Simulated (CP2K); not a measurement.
# HF/6-31G(d) (spherical functions) run of C2H5Br (bromoethane)

What is the vertical ionisation energy of C2H5Br (bromoethane) at HF/6-31G* (spherical functions)? 

The results are computed with CP2K 2026.2.

3 further runs of the same task are left out: 3 that didn't finish.

**Measured values to compare with.**

From NIST CCCBDB, for the gas: dipole moment 2.03 D.

The runs below are set against these values where they give the same quantity.

**1. The molecule**

C2H5Br: 8 atoms, total charge 0, spin state singlet. As SMILES, `CCBr`. The coordinates come from a PBE0-D4/def2-TZVP relaxation.

Bond lengths: C1–C2 1.506 Å, C2–Br3 1.950 Å, C1–H4 1.095 Å, C1–H5 1.091 Å, C1–H6 1.091 Å, C2–H7 1.088 Å, C2–H8 1.088 Å. Some angles: C1–C2–Br3 111.6°, C1–C2–H7 112.5°, C1–C2–H8 112.5°, Br3–C2–H7 105.3°, Br3–C2–H8 105.3°, C2–C1–H4 109.4°, C2–C1–H5 111.3°, C2–C1–H6 111.3°, H7–C2–H8 109.2°, H4–C1–H5 108.3°.

**2. The energy at HF/6-31G(d) (spherical functions)**

Input file molecule.inp:

```
&GLOBAL
   PROJECT molecule
   RUN_TYPE ENERGY
   PRINT_LEVEL MEDIUM
&END GLOBAL

&FORCE_EVAL
   METHOD Quickstep
   &DFT
      BASIS_SET_FILE_NAME ./6_31gs.basis
      POTENTIAL_FILE_NAME POTENTIAL
      CHARGE 0
      MULTIPLICITY 1
      &QS
         METHOD GAPW
         EPS_DEFAULT 1.0E-10
      &END QS
      &MGRID
         CUTOFF 280
         REL_CUTOFF 50
         NGRIDS 4
      &END MGRID
      &POISSON
         PERIODIC NONE
         POISSON_SOLVER MULTIPOLE
      &END POISSON
      &SCF
         SCF_GUESS ATOMIC
         EPS_SCF 1.0E-06
         MAX_SCF 50
         &OT ON
            MINIMIZER CG
            PRECONDITIONER FULL_ALL
         &END OT
         &OUTER_SCF
            EPS_SCF 1.0E-06
            MAX_SCF 8
         &END OUTER_SCF
      &END SCF
      &XC
         &XC_FUNCTIONAL NONE
         &END XC_FUNCTIONAL
         &HF
            FRACTION 1
            &SCREENING
               EPS_SCHWARZ 1.0E-10
               SCREEN_ON_INITIAL_P F
            &END SCREENING
            &INTERACTION_POTENTIAL
               POTENTIAL_TYPE COULOMB
            &END INTERACTION_POTENTIAL
            &MEMORY
               MAX_MEMORY 1050
            &END MEMORY
         &END HF
      &END XC
      &PRINT
         &MOMENTS
            PERIODIC F
            REFERENCE COM
            MAX_MOMENT 1
         &END MOMENTS
         &MO_CUBES
            NLUMO 3
            NHOMO -1
            WRITE_CUBE F
         &END MO_CUBES
         &LOWDIN ON
         &END LOWDIN
         &HIRSHFELD OFF
         &END HIRSHFELD
         &MO_MOLDEN ON
            NDIGITS 8
            NLUMO 3
         &END MO_MOLDEN
      &END PRINT
   &END DFT
   &SUBSYS
      &CELL
         ABC [angstrom] 10.4 9.7 9.2
         PERIODIC NONE
      &END CELL
      &COORD
         UNIT bohr
         C     -0.8108815     1.1151274    -0.6213419
         C      0.4592034    -1.2079129     0.4204641
         Br     3.7690588    -0.4221648     1.8375697
         H     -2.6573329     0.5979093    -1.3970745
         H      0.3078364     1.9660711    -2.1291544
         H     -1.1013324     2.5309102     0.8484870
         H      0.8103146    -2.6272862    -1.0251764
         H     -0.6026337    -2.0609353     1.9607798
      &END COORD
      &TOPOLOGY
         &CENTER_COORDINATES
         &END CENTER_COORDINATES
      &END TOPOLOGY
      &KIND C
         BASIS_SET 6-31Gs
         POTENTIAL ALL
         LEBEDEV_GRID 194
         RADIAL_GRID 100
      &END KIND
      &KIND Br
         BASIS_SET 6-31Gs
         POTENTIAL ALL
         LEBEDEV_GRID 194
         RADIAL_GRID 100
      &END KIND
      &KIND H
         BASIS_SET 6-31Gs
         POTENTIAL ALL
         LEBEDEV_GRID 194
         RADIAL_GRID 100
      &END KIND
   &END SUBSYS
&END FORCE_EVAL
```

The run is started by

```bash
OMP_NUM_THREADS=1 cp2k.psmp -i molecule.inp > molecule.out 2>&1
```

The program printed:

```text
CP2K| version string:                                       CP2K version 2026.2
[...]
 GLOBAL| Method name                                                        CP2K
[...]
 GLOBAL| Run type                                                         ENERGY
[...]
 DFT| Spin restricted Kohn-Sham (RKS) calculation                            RKS
 DFT| Multiplicity                                                             1
[...]
 DFT| Charge                                                                   0
[...]
 QS| Method:                                                                GAPW
[...]
 QS| Density cutoff [a.u.]:                                                140.0
[...]
 QS| Relative density cutoff [a.u.]:                                        25.0
[...]
                             - Atoms:                                          8
[...]
                             - Spherical basis functions:                     70
[...]
 Number of electrons:                                                         52
[...]
     1 OT CG       0.15E+00    3.9     0.94829960     -2465.8427573752 -2.47E+03
[...]
    10 OT CG       0.13E+00    0.2     0.00000039     -2650.7503289279 -5.02E-10
  *** SCF run converged in    10 steps ***
[...]
  Overlap energy of the core charge distribution:               0.00000452984064
  Self energy of the core charge distribution:               -756.41010287845097
  Core Hamiltonian energy:                                  -2087.33789092337474
  Hartree energy:                                             124.18299583158816
  Exchange-correlation energy:                                  0.00000000000000
  Hartree-Fock Exchange energy:                              -101.76634370093323
[...]
 WARNING : did not converge in ot_eigensolver
 number of iterations          299  exceeded maximum
 current gradient / target gradient   2.0568942437611701E-004  /    1.0000000000000001E-005
[...]
                     Mulliken Population Analysis
 #  Atom  Element  Kind  Atomic population                           Net charge
       1     C        1          6.497657                             -0.497657
       2     C        1          6.376892                             -0.376892
       3     Br       2         35.124736                             -0.124736
       4     H        3          0.820497                              0.179503
       5     H        3          0.807182                              0.192818
       6     H        3          0.808723                              0.191277
       7     H        3          0.781677                              0.218323
       8     H        3          0.782636                              0.217364
 # Total charge                             52.000000                 -0.000000
[...]
  Dipole moment [Debye]
    X= -0.2249812E+01 Y= -0.3370051E+00 Z= -0.1012264E+01  Total=      2.4899609
[...]
 WARNING : did not converge in ot_eigensolver
 number of iterations          299  exceeded maximum
 current gradient / target gradient   2.0568945379930342E-004  /    1.0000000000000001E-005
[...]
 HOMO - LUMO gap [eV] :   15.040684
 ENERGY| Total FORCE_EVAL ( QS ) energy [hartree]          -2650.750328927858845
[...]
```

Wall time 31 s (1 thread of Arm Neoverse V2, shared host); peak memory 0.49 GiB.

**3. The doublet cation at the same level**

Input file calc.inp:

```
&GLOBAL
   PROJECT_NAME calc
   RUN_TYPE ENERGY
   PRINT_LEVEL MEDIUM
&END GLOBAL
&FORCE_EVAL
   METHOD QS
   &DFT
      BASIS_SET_FILE_NAME ./6_31gs.basis
      POTENTIAL_FILE_NAME POTENTIAL
      CHARGE 1
      MULTIPLICITY 2
      UKS T
      &QS
         METHOD GAPW
         EPS_DEFAULT 1.0E-10
      &END QS
      &MGRID
         CUTOFF 280
         REL_CUTOFF 50
         NGRIDS 4
      &END MGRID
      &POISSON
         PERIODIC NONE
         POISSON_SOLVER MULTIPOLE
      &END POISSON
      &SCF
         SCF_GUESS ATOMIC
         EPS_SCF 1.0E-06
         MAX_SCF 40
         &OT ON
            MINIMIZER DIIS
            PRECONDITIONER FULL_ALL
         &END OT
         &OUTER_SCF
            EPS_SCF 1.0E-06
            MAX_SCF 10
         &END OUTER_SCF
      &END SCF
      &XC
         &XC_FUNCTIONAL NONE
         &END XC_FUNCTIONAL
         &HF
            FRACTION 1
            &SCREENING
               EPS_SCHWARZ 1.0E-10
               SCREEN_ON_INITIAL_P F
            &END SCREENING
            &INTERACTION_POTENTIAL
               POTENTIAL_TYPE COULOMB
            &END INTERACTION_POTENTIAL
            &MEMORY
               MAX_MEMORY 1050
            &END MEMORY
         &END HF
      &END XC
      &PRINT
         &MOMENTS
            PERIODIC F
            REFERENCE COM
            MAX_MOMENT 1
         &END MOMENTS
         &MO_CUBES
            NLUMO 5
            NHOMO -1
            WRITE_CUBE F
         &END MO_CUBES
         &LOWDIN ON
         &END LOWDIN
         &HIRSHFELD OFF
         &END HIRSHFELD
      &END PRINT
   &END DFT
   &SUBSYS
      &CELL
         ABC [angstrom] 10.4 9.7 9.2
         PERIODIC NONE
      &END CELL
      &COORD
         C     -0.429100     0.590100    -0.328800
         C      0.243000    -0.639200     0.222500
         Br     1.994500    -0.223400     0.972400
         H     -1.406200     0.316400    -0.739300
         H      0.162900     1.040400    -1.126700
         H     -0.582800     1.339300     0.449000
         H      0.428800    -1.390300    -0.542500
         H     -0.318900    -1.090600     1.037600
      &END COORD
      &TOPOLOGY
         &CENTER_COORDINATES
         &END CENTER_COORDINATES
      &END TOPOLOGY
      &KIND C
         BASIS_SET 6-31Gs
         POTENTIAL ALL
         LEBEDEV_GRID 194
         RADIAL_GRID 100
      &END KIND
      &KIND Br
         BASIS_SET 6-31Gs
         POTENTIAL ALL
         LEBEDEV_GRID 194
         RADIAL_GRID 100
      &END KIND
      &KIND H
         BASIS_SET 6-31Gs
         POTENTIAL ALL
         LEBEDEV_GRID 194
         RADIAL_GRID 100
      &END KIND
   &END SUBSYS
&END FORCE_EVAL
```

The run is started by

```bash
OMP_NUM_THREADS=1 cp2k.psmp calc.inp > calc.out
```

The program printed:

```text
CP2K| version string:                                       CP2K version 2026.2
[...]
 GLOBAL| Method name                                                        CP2K
[...]
 GLOBAL| Run type                                                         ENERGY
[...]
 DFT| Spin unrestricted (spin-polarized) Kohn-Sham calculation               UKS
 DFT| Multiplicity                                                             2
[...]
 DFT| Charge                                                                   1
[...]
 QS| Method:                                                                GAPW
[...]
 QS| Density cutoff [a.u.]:                                                140.0
[...]
 QS| Relative density cutoff [a.u.]:                                        25.0
[...]
                             - Atoms:                                          8
[...]
                             - Spherical basis functions:                     70
[...]
 Number of electrons:                                                         26
[...]
     1 OT DIIS     0.15E+00    4.0     0.52834662     -2433.0731594221 -2.43E+03
[...]
    21 OT DIIS     0.15E+00    0.4     0.00000090     -2650.4027975883 -1.92E-09
  *** SCF run converged in    21 steps ***
[...]
  Overlap energy of the core charge distribution:               0.00000452984003
  Self energy of the core charge distribution:               -756.41010287845097
  Core Hamiltonian energy:                                  -2087.56515802799731
  Hartree energy:                                             124.49735842800492
  Exchange-correlation energy:                                  0.00000000000000
  Hartree-Fock Exchange energy:                              -101.50180586618180
[...]
                     Mulliken Population Analysis
 #  Atom  Element  Kind  Atomic population (alpha,beta) Net charge  Spin moment
       1     C        1         3.291583     3.266064    -0.557646     0.025519
       2     C        1         3.189727     3.256616    -0.446343    -0.066889
       3     Br       2        17.687938    16.664277     0.647785     1.023662
       4     H        3         0.363280     0.358260     0.278460     0.005020
       5     H        3         0.379369     0.381418     0.239213    -0.002050
       6     H        3         0.382246     0.383861     0.233893    -0.001615
       7     H        3         0.355263     0.341227     0.303509     0.014036
       8     H        3         0.350595     0.348277     0.301128     0.002317
 # Total charge and spin       26.000000    25.000000     1.000000     1.000000
[...]
  Dipole moment [Debye]
    X= -0.2025483E+01 Y= -0.6502649E+00 Z= -0.8821112E+00  Total=      2.3029426
[...]
 WARNING : did not converge in ot_eigensolver
 number of iterations          299  exceeded maximum
 current gradient / target gradient   9.0418283523732867E-005  /    1.0000000000000001E-005
[...]
 WARNING : did not converge in ot_eigensolver
 number of iterations          299  exceeded maximum
 current gradient / target gradient   1.5383015848949305E-004  /    1.0000000000000001E-005
[...]
 HOMO - LUMO gap [eV] :   10.286791
 ENERGY| Total FORCE_EVAL ( QS ) energy [hartree]          -2650.402797588278645
[...]
```

It took 31 s on 1 thread of Arm Neoverse V2, shared host; peak memory 0.52 GiB.

**4. Results**

Level: HF/6-31G* (spherical functions).

```
                                          quantity           value
                      singlet C2H5Br: total energy  -2650.75033 Eh
                     singlet C2H5Br: dipole moment          2.49 D
                       singlet C2H5Br: HOMO energy       -10.77 eV
                       singlet C2H5Br: LUMO energy         4.27 eV
                     singlet C2H5Br: HOMO–LUMO gap        15.04 eV
                      doublet cation: total energy  -2650.40280 Eh
doublet cation: HOMO energy (highest over α and β)       -18.50 eV
 doublet cation: LUMO energy (lowest over α and β)        -8.21 eV
                              doublet cation: ⟨S²⟩           0.758
vertical ionisation energy (to the doublet cation)        9.457 eV
```

**Reading.** The vertical ionisation energy comes to 9.46 eV (912 kJ/mol). −ε(HOMO) before ionisation, 10.77 eV, is 1.32 eV above this ionisation energy. At HF/6-31G*: The measured dipole moment is 2.03 D (NIST CCCBDB); the computed value is 0.46 D (23 %) too high.
